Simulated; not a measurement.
**SnO2: a test of stability by relaxation and further scans**

The task, for SnO2: break the symmetry and see whether a relaxation comes back and disturb the structure and relax it again.

Program: an electronic-structure code. Level of theory: DFT LDA, scalar-relativistic, plane waves, PAW. These are calculated values, not measurements.

4 further runs of the same task are left out: 1 that didn't finish, 3 set aside as unsound or not needed.

## Step 1: The structure to begin with

Symmetry: R-3m, No. 166, trigonal system. The conventional cell has a = 3.208 Å, b = 3.208 Å, c = 12.244 Å, α = 90.00°, β = 90.00°, γ = 120.00°. Sn (site symmetry -3m) has 6 O at 2.09 Å in its first shell of neighbours. Around O (site symmetry 3m) lie 3 Sn at 2.09 Å.

Coordinates:

```xyz
3
Lattice="1.6039 0.9260 4.0814 -1.6039 0.9260 4.0814 0.0000 -1.8520 4.0814" Properties=species:S:1:pos:R:3 pbc="T T T"
Sn    0.0000    0.0000    6.1221
O     0.0000    0.0000    3.0021
O     0.0000    0.0000    9.2420
```

It goes back to an entry of the Materials Project, which need not be the stable form.

This cell was relaxed beforehand with the same method: volume 12.12 Å³/atom, gap on the mesh 1.56 eV.

## Step 2: Zero of energy

Reference values: F = -6989.6106 eV; pressure -0.01 GPa; largest force 0.000 eV/Å; gap on the mesh 1.56 eV. It was computed beforehand with the settings of the runs below.

## Step 3: Breaking the symmetry

Atom 1 moved 0.30 Å. Displacements in the unstrained cell, with the mean shift removed:

| atom | ux (Å) | uy (Å) | uz (Å) |
| --- | --- | --- | --- |
| Sn1 | 0.190 | 0.029 | 0.055 |
| O2 | -0.095 | -0.014 | -0.027 |
| O3 | -0.095 | -0.014 | -0.027 |

## Step 4: The disturbed cell, one point

The input, input.yaml:

```yaml
crystal:
  lattice:
    - [1.603915691, 0.9260211559, 4.0813809147]
    - [-1.603915691, 0.9260211559, 4.0813809147]
    - [0.0, -1.8520423119, 4.0813809147]
  atoms:
    - { symbol: Sn, position: [0.5689118711, 0.4502879524, 0.4941872079] }
    - { symbol: O, position: [0.2107346099, 0.2700465693, 0.2480969416] }
    - { symbol: O, position: [0.7203535189, 0.7796654783, 0.7577158506] }
basis:
  ecutwfc: 420
kpoints:
  mp_grid: { grid: [12, 12, 12] }
hamiltonian:
  xc: lda
scf:
  occupations: { method: gaussian, width: 0.05 }
output:
  forces: true
  stress: true
  eigenvalues: true
```

Launch:

```sh
$ dft run input.yaml --threads 2 --pin off --max-ram 5120MiB --backend cpu --events-out ev --progress --plain --runs-dir out
```

The program printed (excerpt; [...] marks lines left out):

```text
Warning: RAYON_NUM_THREADS=2 ignored (pool sized by the plan → 2); use --threads N
[...]
Pseudopotentials: kind: paw
Pseudopotential: Sn, paw, valence charge 14, recommended cutoff 420 eV (normal), Sn.paw
Pseudopotential: O, paw, valence charge 6, recommended cutoff 420 eV (normal), O.paw
Functional definition: SPW92
[...]
Crystal: 3 atoms, lattice volume = 36.371 Å³
Basis set: ecut = 420 eV, 727 PW (Γ)
Bands: 17, of which v1, the nominal top of the filled ones, is band 13 counted from 1 (12 counted from 0)
Symmetry: 1 space group operations
Space group: P1 (ITA 1), of the structure as read, at distance tolerance 3.3e-5 Å
k-points: 868 of 1728 (time reversal used)
[...]
SCF converged after 7 iterations
Free energy (F): -6988.786020 eV
[...]
E sigma→0 (E₀):  -6988.786020 eV
Fermi energy:    9.439360 eV
[...]
--- Forces (eV/Å), atoms counted from 1 ---
  atom   1  Sn    -5.77190891    -1.58102420    -2.08730895
  atom   2  O      4.08840653     2.29584538     2.28352764
  atom   3  O      1.68353432    -0.71481524    -0.19615704
[...]
--- Stress (GPa, compression-positive) ---
       19.807511       8.776314       8.339537
        8.776316       8.271342      12.115103
        8.339539      12.115102       9.562670
  P = ⅓ Tr σ = 12.5472 GPa (125.472 kbar)
--- Band table (eV; the first three rows and the last of 868) ---
  k-point 0: bands = ["-11.9881", "-11.4534", "-11.2684", "-11.0482", "-11.0374", "-9.8139", "-6.9057", "4.3985", "6.4087", "7.1048", "7.2202", "7.8669", "8.7235", "10.1553", "14.2010", "19.3496", "19.7430"]
[...]
```

It took 13 s on 2 threads of Intel Xeon 6975P-C (Granite Rapids), shared host; peak memory 0.84 GiB.

## Step 5: Changing settings: mp_grid.grid [18, 18, 18], mp_grid.shift [0.5, 0.5, 0.5]

Edit input.yaml of step 4 so:

```diff
@@ -12,3 +12,3 @@
 kpoints:
-  mp_grid: { grid: [12, 12, 12] }
+  mp_grid: { grid: [18, 18, 18], shift: [0.5, 0.5, 0.5] }
 hamiltonian:
@@ -19,3 +19,3 @@
   forces: true
+  eigenvalues: true
   stress: true
-  eigenvalues: true
```

Launch:

```sh
$ dft run input.yaml --threads 2 --pin off --max-ram 5120MiB --backend cpu --events-out ev --progress --plain --runs-dir out
```

The program printed (excerpt; [...] marks lines left out):

```text
Warning: RAYON_NUM_THREADS=2 ignored (pool sized by the plan → 2); use --threads N
[...]
[... 4 set-up lines as earlier in the session ...]
[...]
Crystal: 3 atoms, lattice volume = 36.371 Å³
Basis set: ecut = 420 eV, 727 PW (Γ)
[...]
  atom   3  O      1.68352345    -0.71482600    -0.19617668
[...]
--- Stress (GPa, compression-positive) ---
       19.808019       8.776338       8.339761
        8.776340       8.271721      12.115221
        8.339763      12.115220       9.562461
  P = ⅓ Tr σ = 12.5474 GPa (125.474 kbar)
--- Band table (eV; the first three rows and the last of 2916) ---
  k-point 0: bands = ["-11.9881", "-11.4535", "-11.2683", "-11.0482", "-11.0374", "-9.8112", "-6.9095", "4.4020", "6.4083", "7.1021", "7.2227", "7.8670", "8.6920", "10.1871", "14.2052", "19.3546", "19.7497"]
[...]
```

Run time: 43 s. Hardware: 2 threads of Intel Xeon 6975P-C (Granite Rapids), shared host; peak memory 2 GiB.

| run | ending | energy change | pressure (GPa) | gap (eV) | force (eV/Å) | cycles | time |
| --- | --- | --- | --- | --- | --- | --- | --- |
| step 4 | converged | 0 | 12.5 | 1.43 | 6.34 | 7 | 13 s |
| variant | converged | 0.0 meV/atom | 12.5 | 1.47 | 6.34 | 7 | 43 s |

Changing the k-point mesh moves the energy by 0.0 meV/atom, and the gap on the mesh goes from 1.43 to 1.47 eV. Sampling errors of the energy have no fixed sign. A gap read on a mesh depends on which points the mesh holds, and a coarse mesh shifts the density too. Cost: 43 s against 13 s.

(Part 1 of 3 ends here.)
